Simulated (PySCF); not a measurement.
# 3-methylbutanoic acid (C5H10O2): electronic excitations at several levels of theory, part 2 of 2

PySCF 2.14.0. Atoms count from 0.

**6. Ultraviolet spectrum: B3LYP/def2-SVPD**

What the job is given:

```
{"job": {"kind": "uv", "xc": "B3LYP", "basis": "def2-SVPD", "ip": true}, "charge": 0, "multiplicity": 1}
C     -0.907451     1.331108     0.051502
C     -0.636038    -0.166654     0.134683
C     -1.732727    -0.970626    -0.552254
C      0.729383    -0.514864    -0.449251
C      1.885682     0.033397     0.342901
O      1.855233     0.344651     1.505081
O      3.004305     0.117697    -0.390866
H     -0.935199     1.668903    -0.998460
H     -1.877491     1.581379     0.507294
H     -0.134030     1.907238     0.580221
H     -0.606496    -0.445649     1.201988
H     -1.569124    -2.054808    -0.447369
H     -1.775812    -0.741589    -1.630496
H     -2.720169    -0.737335    -0.125178
H      0.870484    -1.610448    -0.473754
H      0.822627    -0.181250    -1.496276
H      3.697157     0.440234     0.206595
```

Method: TDDFT B3LYP/def2-SVPD, vertical, gas phase, core orbitals frozen in the response.

Standard output:

```text
coarse grid: 13808 points
cycle   1  E = -346.5331785827  dE =  7.973e-01  |g| = 9.798e-01  |ddm| = 6.583e+00
cycle   2  E = -346.0841679420  dE =  4.490e-01  |g| = 1.807e+00  |ddm| = 3.377e+00
cycle   3  E = -346.7037684653  dE = -6.196e-01  |g| = 3.442e-01  |ddm| = 2.469e+00
cycle   4  E = -346.7265054821  dE = -2.274e-02  |g| = 8.334e-02  |ddm| = 4.337e-01
cycle   5  E = -346.7275390059  dE = -1.034e-03  |g| = 3.100e-02  |ddm| = 1.139e-01
cycle   6  E = -346.7277566136  dE = -2.176e-04  |g| = 5.400e-03  |ddm| = 4.947e-02
cycle   7  E = -346.7277629163  dE = -6.303e-06  |g| = 1.496e-03  |ddm| = 1.187e-02
final grid: 132176 points
cycle   8  E = -346.8028495168  dE = -4.997e-05  |g| = 6.874e-03  |ddm| = 1.613e-01
cycle   9  E = -346.8028340279  dE =  1.549e-05  |g| = 1.088e-02  |ddm| = 2.638e-02
cycle  10  E = -346.8028604449  dE = -2.642e-05  |g| = 1.938e-03  |ddm| = 1.464e-02
cycle  11  E = -346.8028611781  dE = -7.332e-07  |g| = 2.550e-04  |ddm| = 2.165e-03
cycle  12  E = -346.8028611867  dE = -8.591e-09  |g| = 1.534e-04  |ddm| = 5.192e-04
cycle  13  E = -346.8028611911  dE = -4.360e-09  |g| = 2.537e-05  |ddm| = 1.919e-04
cycle  14  E = -346.8028611912  dE = -1.164e-10  |g| = 7.838e-06  |ddm| = 5.758e-05
converged SCF energy = -346.8028611912

Static polarisability (au): isotropic 69.876, principal 61.126 68.561 79.943

Singlet excitations
state   eV       nm        f      main configurations
  1   5.8458    212.1   0.00020   H->L 0.96
  2   7.1185    174.2   0.06836   H->L+1 0.93
  3   7.7753    159.5   0.00314   H->L+2 0.67, H-1->L 0.23
  4   7.8203    158.5   0.00168   H-1->L 0.67, H->L+2 0.16, H-2->L 0.13
  5   8.1468    152.2   0.01249   H-4->L 0.59, H-3->L 0.24
  6   8.1618    151.9   0.01943   H-3->L 0.50, H-2->L 0.28, H-2->L+1 0.09
  7   8.1910    151.4   0.00053   H-2->L+1 0.41, H-4->L 0.20, H-1->L+1 0.17
  8   8.4282    147.1   0.01347   H->L+3 0.42, H->L+4 0.15, H->L+5 0.13
  9   8.4525    146.7   0.00251   H-1->L+1 0.38, H->L+4 0.37
 10   8.4611    146.5   0.01066   H->L+4 0.39, H->L+3 0.20, H-1->L+1 0.19

Triplet excitations (Tamm-Dancoff, eV): 5.3520 6.2179 6.9485 7.6930
Vertical ionisation energy (delta-SCF) = 10.3870 eV
```

It took 2.5 min on 1 thread of Arm Neoverse V2, shared host; peak memory 0.88 GiB.

This run: HOMO -7.95 eV, LUMO -0.28 eV; lowest singlet 5.85 eV.

**7. Excited states and response: PBE0/def2-SVPD**

The job, as its differences from that of step 6:

```diff
@@ -1,2 +1,2 @@
-{"job": {"kind": "uv", "xc": "B3LYP", "basis": "def2-SVPD", "ip": true}, "charge": 0, "multiplicity": 1}
+{"job": {"kind": "uv", "xc": "PBE0", "basis": "def2-SVPD", "ip": true}, "charge": 0, "multiplicity": 1}
 C     -0.907451     1.331108     0.051502
```

Level: TDDFT PBE0/def2-SVPD, vertical, gas phase, core orbitals frozen in the response.

Standard output:

```text
coarse grid: 13808 points
cycle   1  E = -346.1781881530  dE =  8.148e-01  |g| = 8.990e-01  |ddm| = 5.953e+00
cycle   2  E = -345.8662509534  dE =  3.119e-01  |g| = 1.569e+00  |ddm| = 2.881e+00
cycle   3  E = -346.3271870371  dE = -4.609e-01  |g| = 2.773e-01  |ddm| = 2.031e+00
cycle   4  E = -346.3418927681  dE = -1.471e-02  |g| = 6.706e-02  |ddm| = 3.678e-01
cycle   5  E = -346.3425980773  dE = -7.053e-04  |g| = 2.298e-02  |ddm| = 9.361e-02
cycle   6  E = -346.3427171753  dE = -1.191e-04  |g| = 4.093e-03  |ddm| = 3.792e-02
cycle   7  E = -346.3427207309  dE = -3.556e-06  |g| = 1.150e-03  |ddm| = 8.614e-03
final grid: 132176 points
cycle   8  E = -346.4043488323  dE = -3.341e-05  |g| = 1.215e-02  |ddm| = 1.528e-01
cycle   9  E = -346.4043060381  dE =  4.279e-05  |g| = 1.909e-02  |ddm| = 4.062e-02
cycle  10  E = -346.4043795166  dE = -7.348e-05  |g| = 2.548e-03  |ddm| = 2.290e-02
cycle  11  E = -346.4043808128  dE = -1.296e-06  |g| = 3.677e-04  |ddm| = 2.974e-03
cycle  12  E = -346.4043808339  dE = -2.103e-08  |g| = 1.569e-04  |ddm| = 6.445e-04
cycle  13  E = -346.4043808390  dE = -5.105e-09  |g| = 2.743e-05  |ddm| = 2.794e-04
cycle  14  E = -346.4043808391  dE = -1.594e-10  |g| = 8.341e-06  |ddm| = 7.463e-05
converged SCF energy = -346.4043808391

Static polarisability (au): isotropic 69.162, principal 60.526 67.893 79.067

Singlet excitations
state   eV       nm        f      main configurations
  1   5.9134    209.7   0.00020   H->L 0.95
  2   7.4132    167.2   0.07052   H->L+1 0.90
  3   8.0309    154.4   0.00034   H-1->L 0.92
  4   8.1116    152.8   0.01100   H->L+2 0.68, H-2->L 0.14
  5   8.3898    147.8   0.01795   H-4->L 0.53, H-3->L 0.40
  6   8.4305    147.1   0.01975   H-2->L 0.41, H-3->L 0.34, H-4->L 0.11
  7   8.4711    146.4   0.00249   H-2->L+1 0.52, H-1->L+1 0.12, H-4->L 0.09
  8   8.6773    142.9   0.03872   H-1->L+1 0.26, H-2->L 0.22, H-4->L 0.12
  9   8.7276    142.1   0.06425   H-1->L+1 0.45, H-2->L+1 0.15, H-1->L+2 0.10
 10   8.7564    141.6   0.00087   H->L+4 0.85

Triplet excitations (Tamm-Dancoff, eV): 5.3767 6.2278 7.2203 7.9360
Vertical ionisation energy (delta-SCF) = 10.3765 eV
```

It took 2.5 min on 1 thread of Arm Neoverse V2, shared host; peak memory 0.88 GiB.

This run: HOMO -8.19 eV, LUMO 0.03 eV; lowest singlet 5.91 eV.

**8. Ultraviolet spectrum: BHandHLYP/def2-SVPD**

The job, as its differences from that of step 7:

```diff
@@ -1,2 +1,2 @@
-{"job": {"kind": "uv", "xc": "PBE0", "basis": "def2-SVPD", "ip": true}, "charge": 0, "multiplicity": 1}
+{"job": {"kind": "uv", "xc": "BHandHLYP", "basis": "def2-SVPD", "ip": true}, "charge": 0, "multiplicity": 1}
 C     -0.907451     1.331108     0.051502
```

Method: TDDFT BHandHLYP/def2-SVPD, vertical, gas phase, core orbitals frozen in the response.

Standard output:

```text
coarse grid: 13808 points
cycle   1  E = -346.3880276305  dE =  9.905e-01  |g| = 8.654e-01  |ddm| = 5.876e+00
cycle   2  E = -346.3015861700  dE =  8.644e-02  |g| = 1.146e+00  |ddm| = 2.185e+00
cycle   3  E = -346.5375998945  dE = -2.360e-01  |g| = 1.456e-01  |ddm| = 1.302e+00
cycle   4  E = -346.5410946540  dE = -3.495e-03  |g| = 6.483e-02  |ddm| = 2.305e-01
cycle   5  E = -346.5418666151  dE = -7.720e-04  |g| = 1.090e-02  |ddm| = 8.164e-02
cycle   6  E = -346.5418943597  dE = -2.774e-05  |g| = 3.108e-03  |ddm| = 2.280e-02
cycle   7  E = -346.5418971616  dE = -2.802e-06  |g| = 9.067e-04  |ddm| = 6.739e-03
final grid: 132176 points
cycle   8  E = -346.5915816267  dE = -2.466e-05  |g| = 3.079e-03  |ddm| = 9.289e-02
cycle   9  E = -346.5915819334  dE = -3.067e-07  |g| = 3.110e-03  |ddm| = 1.285e-02
cycle  10  E = -346.5915841623  dE = -2.229e-06  |g| = 4.866e-04  |ddm| = 4.721e-03
cycle  11  E = -346.5915842020  dE = -3.977e-08  |g| = 2.567e-04  |ddm| = 7.893e-04
cycle  12  E = -346.5915842155  dE = -1.346e-08  |g| = 4.684e-05  |ddm| = 4.346e-04
cycle  13  E = -346.5915842161  dE = -5.589e-10  |g| = 1.852e-05  |ddm| = 8.579e-05
converged SCF energy = -346.5915842161

Static polarisability (au): isotropic 66.888, principal 59.017 65.998 75.650

Singlet excitations
state   eV       nm        f      main configurations
  1   6.1846    200.5   0.00027   H->L+1 0.72
  2   8.1644    151.9   0.07558   H->L 0.72, H->L+1 0.08
  3   8.8643    139.9   0.07490   H-2->L+1 0.14, H-2->L 0.14, H->L 0.11
  4   8.9301    138.8   0.01445   H-2->L 0.25, H-2->L+1 0.17, H-3->L 0.13
  5   9.2060    134.7   0.00233   H-1->L+1 0.44, H-1->L 0.37
  6   9.3230    133.0   0.03627   H->L+2 0.28, H-2->L+1 0.15, H-3->L+1 0.09
  7   9.4202    131.6   0.01725   H-4->L+1 0.27, H-3->L+1 0.17, H->L+2 0.09
  8   9.5087    130.4   0.05031   H-1->L+2 0.29, H-1->L 0.19, H-1->L+1 0.13
  9   9.5510    129.8   0.04560   H-3->L 0.18, H-3->L+1 0.15, H-2->L 0.15
 10   9.6507    128.5   0.00874   H->L+4 0.24, H->L+5 0.13, H-2->L+2 0.13

Triplet excitations (Tamm-Dancoff, eV): 5.6802 6.3374 7.9908 8.6725
Vertical ionisation energy (delta-SCF) = 10.4565 eV
```

It took 3.7 min on 1 thread of Arm Neoverse V2, shared host; peak memory 0.9 GiB.

This run: HOMO -9.82 eV, LUMO 0.88 eV; lowest singlet 6.18 eV.

**9. Comparing the runs: electronic excitations**

Excitations and ground-state properties, with basis size and wall time:

| run | lowest singlet (eV) | brightest (eV) | f | gap (eV) | α (Å³) | μ (D) | functions | time |
| --- | --- | --- | --- | --- | --- | --- | --- | --- |
| HF/def2-SVPD | 6.78 | 9.40 | 0.133 | 14.71 | 9.47 | 1.66 | 226 | 51 s |
| LDA/def2-SVPD | 5.60 | 6.47 | 0.058 | 5.37 | 10.88 | 1.44 | 226 | 2.1 min |
| PBE/def2-SVPD | 5.62 | 6.33 | 0.060 | 5.43 | 10.74 | 1.41 | 226 | 94 s |
| B3LYP/def2-SVPD | 5.85 | 7.12 | 0.068 | 7.67 | 10.35 | 1.47 | 226 | 2.5 min |
| PBE0/def2-SVPD | 5.91 | 7.41 | 0.071 | 8.22 | 10.25 | 1.47 | 226 | 2.5 min |
| BHandHLYP/def2-SVPD | 6.18 | 8.16 | 0.076 | 10.70 | 9.91 | 1.54 | 226 | 3.7 min |

Measured dipole: 0.63 D (unstated (gas or solution; conformer average); Muller, Mokrushina, Arlt, J. Chem. Eng. Data 57 (2012) 1231, supporting information).

**10. Outcome**

The summary covers parts 1 to 2.

| quantity | value |
| --- | --- |
| point group | C1 |
| rotational constants (main isotopes) | 4.94, 1.53, 1.38 GHz |
| lowest singlet (HF/def2-SVPD) | 6.78 eV (183 nm), f = 0.000 |
| brightest single state of those computed | state 2, 9.40 eV, f = 0.133 |
| lowest triplet | 6.29 eV |
| vertical ionisation energy (ΔSCF) | 9.31 eV |
| range of the lowest singlet | 5.60 to 6.78 eV |

What this shows: Single values in the summary come from the first run of each kind that ended normally (HF/def2-SVPD), which need not be the best level. Over 7 steps the energy fell by 0.119 eV; of the close pairs, C1–C3 changed most, 1.564 to 1.525 Å. The first singlet state (HOMO→LUMO+7 0.24, HOMO→LUMO+5 0.23) lies at 6.78 eV and is dark; of the 10 states computed, the strongest absorption comes from state 2 at 9.40 eV. The lowest triplet lies 0.49 eV below the lowest singlet (triplets in Tamm-Dancoff, singlets in full TDDFT). At HF/def2-SVPD, the highest states lie near or above the ionisation energy, where they hang on the basis. The orbital energy would give 12.34 eV for ionisation, ΔSCF gives 9.31 eV. The dipole moment, 1.66 D, compares with 0.63 D measured (one conformer here). The lowest singlet runs from 5.60 eV (LDA/def2-SVPD) to 6.78 eV (HF/def2-SVPD), while the orbital gap spans 5.37 to 14.71 eV: the excitation energy moves far less from run to run than the orbital gap does. The lowest state need not be the same one in every run. The runs solved for a few states only, so the brightest column depends on that window. For the measured dipole, PBE/def2-SVPD misses least (0.78 D, 94 s) and HF/def2-SVPD most (1.03 D, 51 s). One molecule ranks no method: errors cancel, and vibration and temperature are missing from all runs.
